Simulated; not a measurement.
# CsFeF3: what changed settings do, part 2 of 2

The task: vary one input for CsFeF3 at random, run each variation, and where one fails, undo its changes one group at a time.

DFT PBE, scalar-relativistic, plane waves, PAW for the reference; the trials change it, as their inputs show.

These settings were drawn at random to show what each does; none of the numbers is a converged property of the crystal.

The input of step 2, to which the differences refer:

```yaml
crystal:
  lattice:
    - [4.31177, 0.0, 0.0]
    - [0.0, 4.31177, 0.0]
    - [0.0, 0.0, 4.31177]
  atoms:
    - { symbol: Cs, position: [0.0, 0.0, 0.0] }
    - { symbol: Fe, position: [0.5, 0.5, 0.5], spin: 4.0 }
    - { symbol: F, position: [0.0, 0.5, 0.5] }
    - { symbol: F, position: [0.5, 0.5, 0.0] }
    - { symbol: F, position: [0.5, 0.0, 0.5] }
basis:
  ecutwfc: 420
kpoints:
  mp_grid: { grid: [4, 4, 4] }
hamiltonian:
  xc: pbe
scf:
  occupations: { method: gaussian, width: 0.1 }
  lower_state_search: "off"
output:
  forces: true
  stress: true
  eigenvalues: true
  populations: true
magnetization:
  spin_polarized: true
```

### Step 7. Trial 4

input.yaml, as its differences from that of step 2:

```diff
@@ -7,3 +7,3 @@
     - { symbol: Cs, position: [0.0, 0.0, 0.0] }
-    - { symbol: Fe, position: [0.5, 0.5, 0.5], spin: 4.0 }
+    - { symbol: Fe, position: [0.5, 0.5, 0.5], spin: 3.82 }
     - { symbol: F, position: [0.0, 0.5, 0.5] }
@@ -14,5 +14,6 @@
 kpoints:
-  mp_grid: { grid: [4, 4, 4] }
+  mp_grid: { grid: [1, 1, 1] }
 hamiltonian:
   xc: pbe
+  vdw: d3
 scf:
@@ -20,2 +21,4 @@
   lower_state_search: "off"
+  max_iter: 30
+  convergence: { dr2_threshold: "1e-10 eV" }
 output:
@@ -25,2 +28,3 @@
   populations: true
+  dos: {}
 magnetization:
```

The run is started by

```console
$ dft run input.yaml --threads 1 --pin off --max-ram 1331MiB --backend cpu --events-out ev --progress --plain --runs-dir out
```

The log of the run:

```text
Error: YAML parse error: error: line 18 column 3: unknown field `vdw`, expected one of xc, dispersion, noncollinear_xc, pseudopotentials, hubbard, deformation_potential_offset, integrals
  --> <input>:18:3
   |
16 | hamiltonian:
17 |   xc: pbe
18 |   vdw: d3
   |   ^ unknown field `vdw`, expected one of xc, dispersion, noncollinear_xc, pseudopotentials, hubbard, deformation_potential_offset, integrals
19 | scf:
20 |   occupations: { method: gaussian, width: 0.1 }
   |
```

It took 0.05 s on 1 thread, shared host; peak memory 0.05 GiB.

The program refuses the input.

### Step 8. Trial 4, without the unknown key

input.yaml, as its differences from that of step 7:

```diff
@@ -17,3 +17,2 @@
   xc: pbe
-  vdw: d3
 scf:
```

The run is started by

```console
$ dft run input.yaml --threads 1 --pin off --max-ram 1331MiB --backend cpu --events-out ev --progress --plain --runs-dir out
```

The log of the run:

```text
Warning: RAYON_NUM_THREADS=1 ignored (pool sized by the plan → 1); use --threads N
Engine: dft, x86_64-unknown-linux-gnu
Pseudopotentials: kind: paw
Pseudopotential: Cs, paw, valence charge 9, recommended cutoff 420 eV (normal), Cs.paw
Pseudopotential: Fe, paw, valence charge 16, recommended cutoff 420 eV (normal), Fe.paw
Pseudopotential: F, paw, valence charge 7, recommended cutoff 420 eV (normal), F.paw
Functional definition: PBE
  parameter kappa = 0.804
  parameter beta = 0.06672455060314922
  exchange = pbe_x(kappa = kappa, mu = beta*pi^2/3)
  correlation = pbe_c(beta = beta)
Crystal: 5 atoms, lattice volume = 80.162 Å³
Basis set: ecut = 420 eV, 1551 PW (Γ), exchange–correlation on 60×60×60 points (8 copies of the dense FFT grid, shifted against one another)
Bands: 30, of which v1, the nominal top of the filled ones, is band 23 counted from 1 (22 counted from 0)
Symmetry: 48 space group operations
Space group: Pm-3m (ITA 221), of the structure as read, at distance tolerance 4.3e-5 Å
Magnetic group: BNS 221.92 (UNI 1594), of the structure as read, at distance tolerance 4.3e-5 Å
k-points: 1
Non-local potential: Cs, projectors of the file, l = 0: 3, l = 1: 2, l = 2: 2, l = 3: 2
Non-local potential: Fe, projectors of the file, l = 0: 3, l = 1: 2, l = 2: 3, l = 3: 1
Non-local potential: F, projectors of the file, l = 0: 2, l = 1: 2, l = 2: 1
PAW form: soft (Blöchl's): semilocal exchange-correlation on the pseudo side does not see the compensation charge
PAW one-centre angular grid: Cs, 194 points (default); XC on 64 Gauss nodes
PAW one-centre angular grid: Fe, 590 points (default); XC on 64 Gauss nodes
PAW one-centre angular grid: F, 110 points (default); XC on 64 Gauss nodes
Initial density: superposition of atomic densities (chi_scale 0.1, normalization cell, long waves kept (reshape's long-wave potential 0.00 eV rms))
Starting moments: Σ|m| = 3.82 μB on 1 of 5 sites
Initial wavefunctions: pseudopotential atomic-orbital guess
Functional: x = pbe(κ = 0.804, μ = 0.2195149727645171), c = pbe(β = 0.06672455060314922)
SCF iter   1: F=—  HF=-12595.158534 eV  |F-HF|=—  |Δ(HF+E_count)|=         —  Δρ=4.09e-1 (↑1.56e-1 ↓4.09e-1)  dr2=2.24e2  dr2_m=1.76e1  M=0.320 μB ∫|m|=0.387 μB  β_m=0.30  ethr=3.10e-3  ⟨swp⟩=6.5  Hψ=249  notcnv=0
preconditioner: auto → Resta (q_TF=auto, 2.487 Å⁻¹)  ε∞=5.8  [insulator: Δε(μ)=0.449 eV  Ē_g=11.637 eV  σ=0.100 eV  W_gap=0.61  n_scr=18 (ndim 8)  ℏωp=25.6 eV  f_vac=0.000  D(μ)=30.52/eV (n_scr^D=750)  ε∞_Penn≈5.8]
spin=Collinear: Resta preconditioning applied to the charge; magnetization (m = ρ↑ − ρ↓) channel mixes plain (no charge-response kernel on spin).
SCF iter   2: F=—  HF=-12586.641094 eV  |F-HF|=—  |Δ(HF+E_count)|=    8.52e0  Δρ=2.02e-1 (↑2.02e-1 ↓1.56e-1)  dr2=8.70e1  dr2_m=5.76e-1  M=4.004 μB ∫|m|=4.026 μB  β_m=0.30  ethr=3.10e-3  ⟨swp⟩=5.5  Hψ=194  notcnv=0  defer=2
SCF iter   3: F=—  HF=-12576.268271 eV  |F-HF|=—  |Δ(HF+E_count)|=    1.04e1  Δρ=5.55e-2 (↑3.01e-2 ↓5.55e-2)  dr2=3.72e0  dr2_m=3.70e-1  M=4.000 μB ∫|m|=4.045 μB  β_m=0.30  ethr=3.10e-3  ⟨swp⟩=4.0  Hψ=157  notcnv=0  defer=2
Mixer restart at iter 3: flushing history
spin-set hold released at iteration 3 (the charge has settled, or the pull on large starting moments outlasts its swing): the magnetisation degrees of freedom join the quasi-Newton model from the next iteration; the mixer history was flushed
SCF iter   4: F=—  HF=-12575.671577 eV  |F-HF|=—  |Δ(HF+E_count)|=   5.97e-1  Δρ=3.26e-2 (↑1.75e-2 ↓3.26e-2)  dr2=1.17e0  dr2_m=2.81e-1  M=4.000 μB ∫|m|=4.052 μB  β_m=0.46  ethr=3.10e-3  ⟨swp⟩=3.0  Hψ=134  notcnv=0  defer=2
SCF iter   5: F=—  HF=-12575.666019 eV  |F-HF|=—  |Δ(HF+E_count)|=   5.56e-3  Δρ=1.17e-2 (↑8.46e-3 ↓1.17e-2)  dr2=2.89e-1  dr2_m=4.29e-2  M=4.000 μB ∫|m|=4.051 μB  β_m=0.63  ethr=2.55e-3  ⟨swp⟩=2.5  Hψ=114  notcnv=0  defer=3
SCF iter   6: F=—  HF=-12575.623021 eV  |F-HF|=—  |Δ(HF+E_count)|=   4.30e-2  Δρ=2.31e-3 (↑2.31e-3 ↓2.31e-3)  dr2=2.96e-2  dr2_m=2.21e-4  M=4.000 μB ∫|m|=4.054 μB  β_m=0.76  ethr=6.29e-4  ⟨swp⟩=2.5  Hψ=101  notcnv=0  defer=3
SCF iter   7: F=—  HF=-12575.616076 eV  |F-HF|=—  |Δ(HF+E_count)|=   6.94e-3  Δρ=1.35e-3 (↑1.35e-3 ↓1.18e-3)  dr2=6.24e-3  dr2_m=2.43e-4  M=4.000 μB ∫|m|=4.055 μB  β_m=0.81  ethr=6.44e-5  ⟨swp⟩=2.5  Hψ=123  notcnv=0  defer=3
SCF iter   8: F=—  HF=-12575.615021 eV  |F-HF|=—  |Δ(HF+E_count)|=   1.06e-3  Δρ=5.40e-4 (↑5.40e-4 ↓4.62e-4)  dr2=6.32e-4  dr2_m=4.61e-6  M=4.000 μB ∫|m|=4.056 μB  β_m=0.87  ethr=1.36e-5  ⟨swp⟩=2.5  Hψ=96  notcnv=0  defer=3
SCF iter   9: F=—  HF=-12575.614879 eV  |F-HF|=—  |Δ(HF+E_count)|=   1.42e-4  Δρ=1.18e-4 (↑1.18e-4 ↓8.02e-5)  dr2=2.53e-5  dr2_m=6.61e-7  M=4.000 μB ∫|m|=4.056 μB  β_m=0.94  ethr=1.37e-6  ⟨swp⟩=2.0  Hψ=91  notcnv=0  defer=3
SCF iter  10: F=—  HF=-12575.612187 eV  |F-HF|=—  |Δ(HF+E_count)|=   2.69e-3  Δρ=6.81e-5 (↑6.81e-5 ↓6.28e-5)  dr2=8.03e-6  dr2_m=2.72e-7  M=4.000 μB ∫|m|=4.056 μB  β_m=0.97  ethr=5.49e-8  ⟨swp⟩=2.0  Hψ=105  notcnv=0  defer=3
SCF iter  11: F=—  HF=-12575.612188 eV  |F-HF|=—  |Δ(HF+E_count)|=   1.01e-6  Δρ=1.96e-5 (↑1.96e-5 ↓1.43e-5)  dr2=3.78e-7  dr2_m=2.37e-8  M=4.000 μB ∫|m|=4.057 μB  β_m=0.97  ethr=1.75e-8  ⟨swp⟩=3.0  Hψ=116  notcnv=0  defer=3
SCF iter  12: F=—  HF=-12575.612149 eV  |F-HF|=—  |Δ(HF+E_count)|=   3.93e-5  Δρ=4.80e-6 (↑4.80e-6 ↓3.29e-6)  dr2=2.72e-8  dr2_m=1.23e-9  M=4.000 μB ∫|m|=4.057 μB  β_m=0.98  ethr=8.22e-10  ⟨swp⟩=2.5  Hψ=102  notcnv=0  defer=3
SCF iter  13: F=—  HF=-12575.612149 eV  |F-HF|=—  |Δ(HF+E_count)|=   2.18e-9  Δρ=6.76e-7 (↑6.75e-7 ↓6.76e-7)  dr2=8.17e-10  dr2_m=2.19e-11  M=4.000 μB ∫|m|=4.057 μB  β_m=0.99  ethr=5.91e-11  ⟨swp⟩=2.0  Hψ=102  notcnv=0  defer=3
SCF iter  14: F=—  HF=-12575.612148 eV  |F-HF|=—  |Δ(HF+E_count)|=   2.28e-7  Δρ=5.84e-7 (↑5.16e-7 ↓5.84e-7)  dr2=4.15e-10  dr2_m=2.97e-11  M=4.000 μB ∫|m|=4.057 μB  β_m=1.00  ethr=1.00e-12  ⟨swp⟩=10.0  Hψ=313  notcnv=0
SCF iter  15: F=-12575.612148 eV  HF=-12575.612148 eV  |F-HF|=3.64e-12  |Δ(HF+E_count)|=  2.20e-10  Δρ=2.00e-7 (↑1.39e-7 ↓2.00e-7)  dr2=4.64e-11  dr2_m=3.73e-12  M=4.000 μB ∫|m|=4.057 μB  ethr=1.00e-12  ⟨swp⟩=1.0  Hψ=182  notcnv=0
SCF 1 converged in 15 iterations: F = -12575.612148 eV  dr2 = 4.64e-11
SCF converged after 15 iterations
Magnetization: 4.0000 μB (25.0000 up, 21.0000 down)
Absolute magnetization: 4.0601 μB (∫|ρ↑−ρ↓|, with the PAW one-centre terms)
Spin contamination: 0.0065 ħ² per cell (⟨S²⟩ above its minimum at these occupations)
Per-site moments (μB) at R_I (Å): [(0.0005894536910214028, 1.2576637449406471), (3.6185228724691956, 0.8893025625000001), (-0.0001922166698383847, 0.8893025625000001), (-0.00019221666983868256, 0.8893025625000001), (-0.0001922166698377517, 0.8893025625000001)]
Free energy (F): -12575.612148 eV
Harris-Foulkes:  -12575.612148 eV  (|F-HF|=3.64e-12)
Internal energy: -12575.535017 eV  (E = F + TS)
E sigma→0 (E₀):  -12575.573583 eV
Entropy (-TS):   -0.077131 eV (-15.426 meV/atom)
Fermi energy:    6.617573 eV
--- Per-component energies (eV) ---
  E_band       = -472.429964
  E_kinetic    = 1106.475742
  E_local      = -5354.939938  (includes V_loc(G=0)·N_el)
  E_nonlocal   = 482.845529
  E_hartree    = 2198.524458
  E_xc         = -529.742239
  E_vxc        = -582.190132  (∫ρ·V_xc dr)
  E_paw        = -7038.685629  (= ΣΔE_a)
  E_vpaw       = -521.676827  (= ΣTr[D̂ρ^β])
  E_aug_tail   = 0.006946  (compensation charges beyond the density's cutoff)
  E_ewald      = -3440.019887
  E_smearing   = -0.077131  (= −TS)
  E_closure    = 0.000000  (closes the sum)
  Σ components = -12575.612148   (vs F -12575.612148, Δ=0.00e0)
--- Forces (eV/Å), atoms counted from 1 ---
  atom   1  Cs     0.00000000     0.00000000    -0.00000000
  atom   2  Fe     0.00000000     0.00000000     0.00000000
  atom   3  F      0.00000000    -0.00000000    -0.00000000
  atom   4  F      0.00000000     0.00000000     0.00000000
  atom   5  F      0.00000000    -0.00000000    -0.00000000
  max |Σ_I F_I| component: 1.37e-28 eV/Å
--- Stress (GPa, compression-positive) ---
       10.896500       0.000000       0.000000
        0.000000      10.896500       0.000000
        0.000000       0.000000      10.896500
  P = ⅓ Tr σ = 10.8965 GPa (108.965 kbar)
--- Band table (eV) ---
  k-point 0 ↑: bands = ["-83.5509", "-49.5711", "-49.5711", "-49.5711", "-15.3962", "-14.8746", "-14.8746", "-12.2842", "0.2211", "0.2211", "0.2211", "2.6232", "2.6232", "2.6232", "3.2097", "3.2097", "3.2097", "3.2193", "3.2193", "3.8499", "3.8499", "3.8499", "4.4221", "4.4221", "4.4221", "9.5399", "12.9968", "12.9968", "15.9032", "15.9032"]
  k-point 0 ↓: bands = ["-79.1883", "-45.2911", "-45.2911", "-45.2911", "-15.3844", "-14.8697", "-14.8697", "-12.2845", "0.2411", "0.2411", "0.2411", "2.7110", "2.7110", "2.7110", "3.8506", "3.8506", "3.8506", "4.4204", "4.4204", "4.4204", "6.6480", "6.6480", "6.6480", "7.6948", "7.6948", "10.4092", "13.0074", "13.0074", "16.0317", "16.0317"]
--- Löwdin populations: 5 sites ---
  site symbol       q [e]    m [muB]
     0     Cs      8.2719     0.0005
     1     Fe     14.1565     3.9502
     2      F      7.7704     0.0077
     3      F      7.7704     0.0077
     4      F      7.7704     0.0077
  spilling = 0.005657 (of n_electrons = 46.000000)
```

It took 2.4 s on 1 thread of an x86-64 CPU, shared host; peak memory 0.36 GiB.

The run converges in 15 SCF iterations on 1 irreducible k-points: energy 711 meV per atom above the reference, pressure 10.90 GPa, no gap on the mesh, cell moment 4.00 μB.

### Step 9. Results

What follows sums up all 2 parts.

| trial | keys drawn | first outcome | set back | last run, energy against the reference (per atom) | its CPU time |
| --- | --- | --- | --- | --- | --- |
| 1 | the k-points, the functional, the grid and accuracy keys | converged | none | n/a | 2.2 s |
| 2 | the charge, the wavefunction cutoff, the SCF limits, the spin settings, the functional, the grid and accuracy keys | refused | the functional | n/a | 3.2 s |
| 3 | the SCF limits, the functional | converged | none | n/a | 7.8 s |
| 4 | the SCF limits, the k-points, the task, an unknown key | refused | an unknown key | 711 meV | 2.3 s |

Of the 4 drawn inputs in this table 2 converged at once. Energies (at zero smearing) are compared only where functional, U, dispersion, potentials, charge, fields and number of atoms are the reference's. Settings here are deliberately varied, not converged.
